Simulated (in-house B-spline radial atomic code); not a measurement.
**Cf⁵⁺: a fraction of an electron removed from 5f**

Aim: the energy of Cf⁵⁺ as a fraction of an electron is removed from 5f, to see how far it bends away from a straight line.

The numbers are computed with in-house B-spline radial atomic code version 1 (scalar-relativistic (spin-free one-electron X2C) BP86, spin-polarised, spherical fractional occupations, Fermi nucleus, basis-set limit), except any that are marked as measured or tabulated.

## (1) Starting point

| Quantity | Value |
| --- | --- |
| element | californium (Z = 98) |
| charge | +5 |
| electrons | 93 |
| configuration | [Rn] 5f7 |
| Hamiltonian | scalar-relativistic (X2C) |
| nucleus | Fermi, rms radius 5.843 fm |

The outer shells:

[Rn] 5f7
```
[Rn] core
5f [↑ ][↑ ][↑ ][↑ ][↑ ][↑ ][↑ ]
```

Where spins are not typed, each open shell is filled with up spins first.

## (2) The start, at fraction 0

Input settings:

```ini
Z = 98
electrons = 93.0
configuration = [Rn] 5f7
hamiltonian = x2c
method = b88,p86
spin_polarised = True
nucleus = fermi
rms_radius = 5.843482606682491
mass_number = 251
atomic_mass = 251.079587171
speed_of_light = 137.035999084
```

From the run's result record (rounded, not every field):

```text
status: converged
scf [iteration, energy, orbital gradient]:
  - [1, -32930.6271803, 1.84]
  - [2, -32945.2938405, 0.743]
  - [3, -32954.5835332, 0.19]
  - [4, -32955.1037177, 0.06]
  - [5, -32955.1524604, 0.0224]
  - [6, -32955.1611278, 0.00413]
  - [7, -32955.161305, 0.00176]
  - [8, -32955.1614019, 0.000128]
  - [9, -32955.1614023, 7.25e-06]
  - [10, -32955.1614023, 4.33e-07]
energy [hartree]: {"total": -32955.1614023, "kinetic": 41904.7121119, "nuclear": -86316.7645459, "coulomb": 12006.9158172, "xc": -550.024785445}
orbitals [hartree, bohr; first row names the columns]:
  - ["name", "occ", "eps", "<r>", "<r^2>", "<1/r>", "r_max"]
  - ["1s up", 1.0, -4957.7295, 0.011414, 0.00019091, 162.96, 0.0060978]
  - ["1s down", 1.0, -4957.7297, 0.011414, 0.00019091, 162.96, 0.0060978]
  - ["2s up", 1.0, -951.58578, 0.050885, 0.003146, 39.424, 0.043454]
  - ["2s down", 1.0, -951.58458, 0.050884, 0.0031459, 39.424, 0.043454]
  - ["2p up", 3.0, -780.36547, 0.048393, 0.0028929, 27.032, 0.037071]
  - ["2p down", 3.0, -780.36429, 0.048393, 0.0028929, 27.032, 0.037071]
  - ["3s up", 1.0, -246.96198, 0.13357, 0.020593, 13.727, 0.1244]
  - ["3s down", 1.0, -246.92328, 0.13356, 0.02059, 13.728, 0.1244]
  - ["3p up", 3.0, -199.90488, 0.13863, 0.022431, 10.507, 0.12788]
  - ["3p down", 3.0, -199.86433, 0.13862, 0.022428, 10.508, 0.12787]
  - ["3d up", 5.0, -159.56616, 0.12773, 0.019069, 9.3763, 0.10531]
  - ["3d down", 5.0, -159.53388, 0.12771, 0.019066, 9.3772, 0.1053]
  - ["4s up", 1.0, -66.989649, 0.28874, 0.094298, 5.7481, 0.27636]
  - ["4s down", 1.0, -66.965501, 0.28878, 0.094315, 5.7464, 0.27639]
  - ["4p up", 3.0, -51.545651, 0.31217, 0.11084, 4.6374, 0.29673]
  - ["4p down", 3.0, -51.525408, 0.31217, 0.11082, 4.6367, 0.29677]
  - ["4d up", 5.0, -36.378039, 0.32475, 0.12136, 4.0967, 0.30077]
  - ["4d down", 5.0, -36.355593, 0.3247, 0.12129, 4.0965, 0.30082]
  - ["5s up", 1.0, -17.175269, 0.5902, 0.38952, 2.5486, 0.56517]
  - ["5s down", 1.0, -17.058304, 0.58858, 0.38745, 2.559, 0.56414]
  - ["5p up", 3.0, -12.222237, 0.66325, 0.49366, 2.0923, 0.62771]
  - ["5p down", 3.0, -12.074463, 0.66122, 0.49083, 2.1015, 0.62616]
  - ["4f up", 7.0, -21.355891, 0.31591, 0.1161, 3.7395, 0.25782]
  - ["4f down", 7.0, -21.319564, 0.3158, 0.11597, 3.7397, 0.25795]
  - ["5d up", 5.0, -7.1096311, 0.76828, 0.66909, 1.7365, 0.704]
  - ["5d down", 5.0, -6.9371423, 0.76653, 0.66675, 1.7432, 0.70159]
  - ["6s up", 1.0, -4.3140226, 1.2506, 1.7406, 1.0976, 1.1667]
  - ["6s down", 1.0, -4.1704353, 1.2635, 1.7771, 1.0826, 1.1725]
  - ["6p up", 3.0, -3.0146047, 1.4934, 2.4862, 0.87511, 1.3722]
  - ["6p down", 3.0, -2.9104745, 1.5165, 2.5634, 0.8578, 1.3863]
  - ["5f up", 7.0, -2.4988153, 1.0392, 1.2695, 1.2525, 0.85047]
sum_r [bohr^k]: {"-1": 935.1061, "1": 44.55568, "2": 42.04461}
```

Run time: 0.28 s. Hardware: 1 thread, shared host.

## (3) 0.12 electron removed from 5f

Settings: those of step 2 with these lines changed.

```diff
@@ -1,4 +1,4 @@
 Z = 98
-electrons = 93.0
-configuration = [Rn] 5f7
+electrons = 92.88
+configuration = [Rn] 5f6.88
 hamiltonian = x2c
```

From the record:

```text
status: converged
iterations: 10
energy [hartree]: {"total": -32954.8568156, "kinetic": 41904.5051444, "nuclear": -86308.2162792, "coulomb": 11998.765887, "xc": -549.911567884}
orbitals [hartree, bohr; first row names the columns]:
  - ["name", "occ", "eps", "<r>"]
  - ["1s up", 1.0, -4957.8174, 0.011414]
  - ["1s down", 1.0, -4957.8175, 0.011414]
  - ["2s up", 1.0, -951.67548, 0.050885]
  - ["2s down", 1.0, -951.67429, 0.050884]
  - ["2p up", 3.0, -780.45507, 0.048393]
  - ["2p down", 3.0, -780.45391, 0.048393]
  - ["3s up", 1.0, -247.0533, 0.13357]
  - ["3s down", 1.0, -247.015, 0.13356]
  - ["3p up", 3.0, -199.99617, 0.13863]
  - ["3p down", 3.0, -199.95604, 0.13862]
  - ["3d up", 5.0, -159.65747, 0.12773]
  - ["3d down", 5.0, -159.62552, 0.12771]
  - ["4s up", 1.0, -67.080232, 0.28874]
  - ["4s down", 1.0, -67.056341, 0.28878]
  - ["4p up", 3.0, -51.636106, 0.31217]
  - ["4p down", 3.0, -51.616075, 0.31217]
  - ["4d up", 5.0, -36.468436, 0.32475]
  - ["4d down", 5.0, -36.44622, 0.32469]
  - ["5s up", 1.0, -17.263642, 0.59014]
  - ["5s down", 1.0, -17.147854, 0.58854]
  - ["5p up", 3.0, -12.309445, 0.66311]
  - ["5p down", 3.0, -12.163223, 0.66112]
  - ["4f up", 7.0, -21.446463, 0.3159]
  - ["4f down", 7.0, -21.410509, 0.31579]
  - ["5d up", 5.0, -7.1947706, 0.76787]
  - ["5d down", 5.0, -7.0242208, 0.76617]
  - ["6s up", 1.0, -4.3876068, 1.2485]
  - ["6s down", 1.0, -4.2460636, 1.2611]
  - ["6p up", 3.0, -3.0821651, 1.4888]
  - ["6p down", 3.0, -2.9795184, 1.5112]
  - ["5f up", 6.88, -2.5777205, 1.0355]
sum_r [bohr^k]: {"-1": 935.019, "1": 44.36597, "2": 41.69541}
energy_minus_base [hartree]: 0.304586715
```

Run time: 0.18 s. Hardware: 1 thread, shared host.

energy_minus_base is the energy less that of the reference run.

## (4) 0.19 electron removed from 5f

Settings: those of step 3 with these lines changed.

```diff
@@ -1,4 +1,4 @@
 Z = 98
-electrons = 92.88
-configuration = [Rn] 5f6.88
+electrons = 92.81
+configuration = [Rn] 5f6.81
 hamiltonian = x2c
```

From the record:

```text
status: converged
iterations: 10
energy [hartree]: {"total": -32954.6747564, "kinetic": 41904.3805518, "nuclear": -86303.1969104, "coulomb": 11993.9866626, "xc": -549.845060362}
orbitals [hartree, bohr; first row names the columns]:
  - ["name", "occ", "eps", "<r>"]
  - ["1s up", 1.0, -4957.869, 0.011414]
  - ["1s down", 1.0, -4957.8691, 0.011414]
  - ["2s up", 1.0, -951.72816, 0.050885]
  - ["2s down", 1.0, -951.72698, 0.050885]
  - ["2p up", 3.0, -780.50769, 0.048393]
  - ["2p down", 3.0, -780.50653, 0.048393]
  - ["3s up", 1.0, -247.10693, 0.13357]
  - ["3s down", 1.0, -247.06886, 0.13356]
  - ["3p up", 3.0, -200.04978, 0.13863]
  - ["3p down", 3.0, -200.0099, 0.13862]
  - ["3d up", 5.0, -159.7111, 0.12773]
  - ["3d down", 5.0, -159.67935, 0.12771]
  - ["4s up", 1.0, -67.133416, 0.28874]
  - ["4s down", 1.0, -67.109677, 0.28877]
  - ["4p up", 3.0, -51.689212, 0.31217]
  - ["4p down", 3.0, -51.669307, 0.31217]
  - ["4d up", 5.0, -36.521507, 0.32475]
  - ["4d down", 5.0, -36.499427, 0.32469]
  - ["5s up", 1.0, -17.315497, 0.5901]
  - ["5s down", 1.0, -17.200408, 0.58852]
  - ["5p up", 3.0, -12.360606, 0.66303]
  - ["5p down", 3.0, -12.215304, 0.66105]
  - ["4f up", 7.0, -21.499638, 0.31589]
  - ["4f down", 7.0, -21.463905, 0.31579]
  - ["5d up", 5.0, -7.2447058, 0.76764]
  - ["5d down", 5.0, -7.0753026, 0.76595]
  - ["6s up", 1.0, -4.4307228, 1.2472]
  - ["6s down", 1.0, -4.2903789, 1.2597]
  - ["6p up", 3.0, -3.1217549, 1.4861]
  - ["6p down", 3.0, -3.0199788, 1.5082]
  - ["5f up", 6.81, -2.6240025, 1.0333]
sum_r [bohr^k]: {"-1": 934.9678, "1": 44.25603, "2": 41.49433}
energy_minus_base [hartree]: 0.486645901
```

Run time: 0.18 s. Hardware: 1 thread, shared host.

## (5) 0.3 electron removed from 5f

Settings: those of step 4 with these lines changed.

```diff
@@ -1,4 +1,4 @@
 Z = 98
-electrons = 92.81
-configuration = [Rn] 5f6.81
+electrons = 92.7
+configuration = [Rn] 5f6.7
 hamiltonian = x2c
```

From the record:

```text
status: converged
iterations: 10
energy [hartree]: {"total": -32954.3821038, "kinetic": 41904.1789632, "nuclear": -86295.2607623, "coulomb": 11986.4395671, "xc": -549.739871887}
orbitals [hartree, bohr; first row names the columns]:
  - ["name", "occ", "eps", "<r>"]
  - ["1s up", 1.0, -4957.9506, 0.011414]
  - ["1s down", 1.0, -4957.9507, 0.011414]
  - ["2s up", 1.0, -951.81146, 0.050885]
  - ["2s down", 1.0, -951.81028, 0.050885]
  - ["2p up", 3.0, -780.59089, 0.048393]
  - ["2p down", 3.0, -780.58974, 0.048393]
  - ["3s up", 1.0, -247.19174, 0.13357]
  - ["3s down", 1.0, -247.15405, 0.13356]
  - ["3p up", 3.0, -200.13456, 0.13863]
  - ["3p down", 3.0, -200.09507, 0.13862]
  - ["3d up", 5.0, -159.79589, 0.12773]
  - ["3d down", 5.0, -159.76445, 0.12771]
  - ["4s up", 1.0, -67.217497, 0.28874]
  - ["4s down", 1.0, -67.194002, 0.28877]
  - ["4p up", 3.0, -51.773169, 0.31217]
  - ["4p down", 3.0, -51.753464, 0.31217]
  - ["4d up", 5.0, -36.605406, 0.32474]
  - ["4d down", 5.0, -36.583544, 0.32469]
  - ["5s up", 1.0, -17.397432, 0.59004]
  - ["5s down", 1.0, -17.283458, 0.58848]
  - ["5p up", 3.0, -12.441429, 0.6629]
  - ["5p down", 3.0, -12.297595, 0.66095]
  - ["4f up", 7.0, -21.583703, 0.31588]
  - ["4f down", 7.0, -21.548323, 0.31578]
  - ["5d up", 5.0, -7.3235732, 0.76726]
  - ["5d down", 5.0, -7.155995, 0.76561]
  - ["6s up", 1.0, -4.4987589, 1.2452]
  - ["6s down", 1.0, -4.3603099, 1.2574]
  - ["6p up", 3.0, -3.1842325, 1.482]
  - ["6p down", 3.0, -3.0838323, 1.5034]
  - ["5f up", 6.7, -2.6971056, 1.03]
sum_r [bohr^k]: {"-1": 934.887, "1": 44.08431, "2": 41.18211}
energy_minus_base [hartree]: 0.779298484
```

Wall time 0.18 s (1 thread, shared host).

## (6) 0.41 electron removed from 5f

Settings: those of step 5 with these lines changed.

```diff
@@ -1,4 +1,4 @@
 Z = 98
-electrons = 92.7
-configuration = [Rn] 5f6.7
+electrons = 92.59
+configuration = [Rn] 5f6.59
 hamiltonian = x2c
```

From the record:

```text
status: converged
iterations: 10
energy [hartree]: {"total": -32954.0813807, "kinetic": 41903.9702546, "nuclear": -86287.2657738, "coulomb": 11978.8479978, "xc": -549.633859272}
orbitals [hartree, bohr; first row names the columns]:
  - ["name", "occ", "eps", "<r>"]
  - ["1s up", 1.0, -4958.0327, 0.011414]
  - ["1s down", 1.0, -4958.0329, 0.011414]
  - ["2s up", 1.0, -951.89538, 0.050885]
  - ["2s down", 1.0, -951.89422, 0.050885]
  - ["2p up", 3.0, -780.67471, 0.048393]
  - ["2p down", 3.0, -780.67357, 0.048393]
  - ["3s up", 1.0, -247.27718, 0.13357]
  - ["3s down", 1.0, -247.23987, 0.13356]
  - ["3p up", 3.0, -200.21997, 0.13863]
  - ["3p down", 3.0, -200.18089, 0.13862]
  - ["3d up", 5.0, -159.88132, 0.12773]
  - ["3d down", 5.0, -159.85021, 0.12771]
  - ["4s up", 1.0, -67.302192, 0.28874]
  - ["4s down", 1.0, -67.278945, 0.28877]
  - ["4p up", 3.0, -51.857734, 0.31216]
  - ["4p down", 3.0, -51.838234, 0.31217]
  - ["4d up", 5.0, -36.689912, 0.32474]
  - ["4d down", 5.0, -36.668272, 0.32468]
  - ["5s up", 1.0, -17.479908, 0.58998]
  - ["5s down", 1.0, -17.367071, 0.58844]
  - ["5p up", 3.0, -12.522768, 0.66277]
  - ["5p down", 3.0, -12.380428, 0.66085]
  - ["4f up", 7.0, -21.668379, 0.31588]
  - ["4f down", 7.0, -21.633359, 0.31577]
  - ["5d up", 5.0, -7.4029207, 0.76687]
  - ["5d down", 5.0, -7.2371956, 0.76526]
  - ["6s up", 1.0, -4.5671355, 1.2433]
  - ["6s down", 1.0, -4.4305934, 1.2552]
  - ["6p up", 3.0, -3.24703, 1.4778]
  - ["6p down", 3.0, -3.1480148, 1.4987]
  - ["5f up", 6.59, -2.7706608, 1.0267]
sum_r [bohr^k]: {"-1": 934.8055, "1": 43.91386, "2": 40.8744}
energy_minus_base [hartree]: 1.0800216
```

Wall time 0.19 s (1 thread, shared host).

## (7) 0.5 electron removed from 5f

Settings: those of step 6 with these lines changed.

```diff
@@ -1,4 +1,4 @@
 Z = 98
-electrons = 92.59
-configuration = [Rn] 5f6.59
+electrons = 92.5
+configuration = [Rn] 5f6.5
 hamiltonian = x2c
```

From the record:

```text
status: converged
iterations: 10
energy [hartree]: {"total": -32953.8293005, "kinetic": 41903.7941504, "nuclear": -86280.6809928, "coulomb": 11972.6040626, "xc": -549.546520682}
orbitals [hartree, bohr; first row names the columns]:
  - ["name", "occ", "eps", "<r>"]
  - ["1s up", 1.0, -4958.1004, 0.011414]
  - ["1s down", 1.0, -4958.1005, 0.011414]
  - ["2s up", 1.0, -951.96451, 0.050885]
  - ["2s down", 1.0, -951.96335, 0.050885]
  - ["2p up", 3.0, -780.74376, 0.048393]
  - ["2p down", 3.0, -780.74263, 0.048393]
  - ["3s up", 1.0, -247.34756, 0.13357]
  - ["3s down", 1.0, -247.31058, 0.13356]
  - ["3p up", 3.0, -200.29033, 0.13863]
  - ["3p down", 3.0, -200.25158, 0.13862]
  - ["3d up", 5.0, -159.9517, 0.12773]
  - ["3d down", 5.0, -159.92085, 0.12771]
  - ["4s up", 1.0, -67.371941, 0.28874]
  - ["4s down", 1.0, -67.348899, 0.28877]
  - ["4p up", 3.0, -51.927373, 0.31216]
  - ["4p down", 3.0, -51.908043, 0.31216]
  - ["4d up", 5.0, -36.759501, 0.32474]
  - ["4d down", 5.0, -36.738045, 0.32468]
  - ["5s up", 1.0, -17.547786, 0.58994]
  - ["5s down", 1.0, -17.435896, 0.5884]
  - ["5p up", 3.0, -12.589696, 0.66267]
  - ["5p down", 3.0, -12.448599, 0.66077]
  - ["4f up", 7.0, -21.738108, 0.31587]
  - ["4f down", 7.0, -21.703388, 0.31577]
  - ["5d up", 5.0, -7.4681941, 0.76655]
  - ["5d down", 5.0, -7.3040062, 0.76497]
  - ["6s up", 1.0, -4.6233303, 1.2416]
  - ["6s down", 1.0, -4.4883575, 1.2534]
  - ["6p up", 3.0, -3.2986456, 1.4745]
  - ["6p down", 3.0, -3.2007703, 1.4949]
  - ["5f up", 6.5, -2.8311749, 1.024]
sum_r [bohr^k]: {"-1": 934.7384, "1": 43.77531, "2": 40.62588}
energy_minus_base [hartree]: 1.33210183
```

Run time: 0.19 s. Hardware: 1 thread, shared host.

## (8) 0.54 electron removed from 5f

Settings: those of step 7 with these lines changed.

```diff
@@ -1,4 +1,4 @@
 Z = 98
-electrons = 92.5
-configuration = [Rn] 5f6.5
+electrons = 92.46
+configuration = [Rn] 5f6.46
 hamiltonian = x2c
```

From the record:

```text
status: converged
iterations: 10
energy [hartree]: {"total": -32953.7155138, "kinetic": 41903.7143294, "nuclear": -86277.7419551, "coulomb": 11969.8196438, "xc": -549.507531892}
orbitals [hartree, bohr; first row names the columns]:
  - ["name", "occ", "eps", "<r>"]
  - ["1s up", 1.0, -4958.1306, 0.011414]
  - ["1s down", 1.0, -4958.1307, 0.011414]
  - ["2s up", 1.0, -951.99536, 0.050885]
  - ["2s down", 1.0, -951.99421, 0.050885]
  - ["2p up", 3.0, -780.77458, 0.048393]
  - ["2p down", 3.0, -780.77345, 0.048393]
  - ["3s up", 1.0, -247.37898, 0.13357]
  - ["3s down", 1.0, -247.34214, 0.13356]
  - ["3p up", 3.0, -200.32173, 0.13863]
  - ["3p down", 3.0, -200.28314, 0.13862]
  - ["3d up", 5.0, -159.98311, 0.12773]
  - ["3d down", 5.0, -159.95238, 0.12771]
  - ["4s up", 1.0, -67.40307, 0.28874]
  - ["4s down", 1.0, -67.380121, 0.28877]
  - ["4p up", 3.0, -51.958453, 0.31216]
  - ["4p down", 3.0, -51.939199, 0.31216]
  - ["4d up", 5.0, -36.790557, 0.32473]
  - ["4d down", 5.0, -36.769185, 0.32468]
  - ["5s up", 1.0, -17.578068, 0.58991]
  - ["5s down", 1.0, -17.466604, 0.58839]
  - ["5p up", 3.0, -12.619551, 0.66262]
  - ["5p down", 3.0, -12.479012, 0.66073]
  - ["4f up", 7.0, -21.769228, 0.31587]
  - ["4f down", 7.0, -21.734643, 0.31576]
  - ["5d up", 5.0, -7.4973054, 0.76641]
  - ["5d down", 5.0, -7.3338068, 0.76484]
  - ["6s up", 1.0, -4.6483773, 1.2409]
  - ["6s down", 1.0, -4.5141047, 1.2526]
  - ["6p up", 3.0, -3.3216534, 1.473]
  - ["6p down", 3.0, -3.2242868, 1.4932]
  - ["5f up", 6.46, -2.8581654, 1.0228]
sum_r [bohr^k]: {"-1": 934.7085, "1": 43.71399, "2": 40.51634}
energy_minus_base [hartree]: 1.44588853
```

It took 0.19 s on 1 thread, shared host.

## (9) 0.75 electron removed from 5f

Settings: those of step 8 with these lines changed.

```diff
@@ -1,4 +1,4 @@
 Z = 98
-electrons = 92.46
-configuration = [Rn] 5f6.46
+electrons = 92.25
+configuration = [Rn] 5f6.25
 hamiltonian = x2c
```

From the record:

```text
status: converged
iterations: 10
energy [hartree]: {"total": -32953.1003483, "kinetic": 41903.2794678, "nuclear": -86262.1871943, "coulomb": 11955.1085137, "xc": -549.301135488}
orbitals [hartree, bohr; first row names the columns]:
  - ["name", "occ", "eps", "<r>"]
  - ["1s up", 1.0, -4958.2905, 0.011414]
  - ["1s down", 1.0, -4958.2906, 0.011414]
  - ["2s up", 1.0, -952.15868, 0.050885]
  - ["2s down", 1.0, -952.15755, 0.050885]
  - ["2p up", 3.0, -780.9377, 0.048393]
  - ["2p down", 3.0, -780.93659, 0.048393]
  - ["3s up", 1.0, -247.54527, 0.13357]
  - ["3s down", 1.0, -247.50921, 0.13356]
  - ["3p up", 3.0, -200.48796, 0.13863]
  - ["3p down", 3.0, -200.45018, 0.13862]
  - ["3d up", 5.0, -160.14939, 0.12773]
  - ["3d down", 5.0, -160.11931, 0.12771]
  - ["4s up", 1.0, -67.567796, 0.28873]
  - ["4s down", 1.0, -67.545343, 0.28877]
  - ["4p up", 3.0, -52.12291, 0.31216]
  - ["4p down", 3.0, -52.104065, 0.31216]
  - ["4d up", 5.0, -36.954887, 0.32473]
  - ["4d down", 5.0, -36.93396, 0.32467]
  - ["5s up", 1.0, -17.738186, 0.58979]
  - ["5s down", 1.0, -17.629004, 0.58831]
  - ["5p up", 3.0, -12.777368, 0.66236]
  - ["5p down", 3.0, -12.639815, 0.66052]
  - ["4f up", 7.0, -21.933897, 0.31585]
  - ["4f down", 7.0, -21.900035, 0.31575]
  - ["5d up", 5.0, -7.6511448, 0.76565]
  - ["5d down", 5.0, -7.4913262, 0.76414]
  - ["6s up", 1.0, -4.7805881, 1.2371]
  - ["6s down", 1.0, -4.6500171, 1.2484]
  - ["6p up", 3.0, -3.4431195, 1.4653]
  - ["6p down", 3.0, -3.3484428, 1.4844]
  - ["5f up", 6.25, -3.0008161, 1.0168]
sum_r [bohr^k]: {"-1": 934.55, "1": 43.39465, "2": 39.95028}
energy_minus_base [hartree]: 2.061054
```

Run time: 0.18 s. Hardware: 1 thread, shared host.

[end of part 1 of 2]
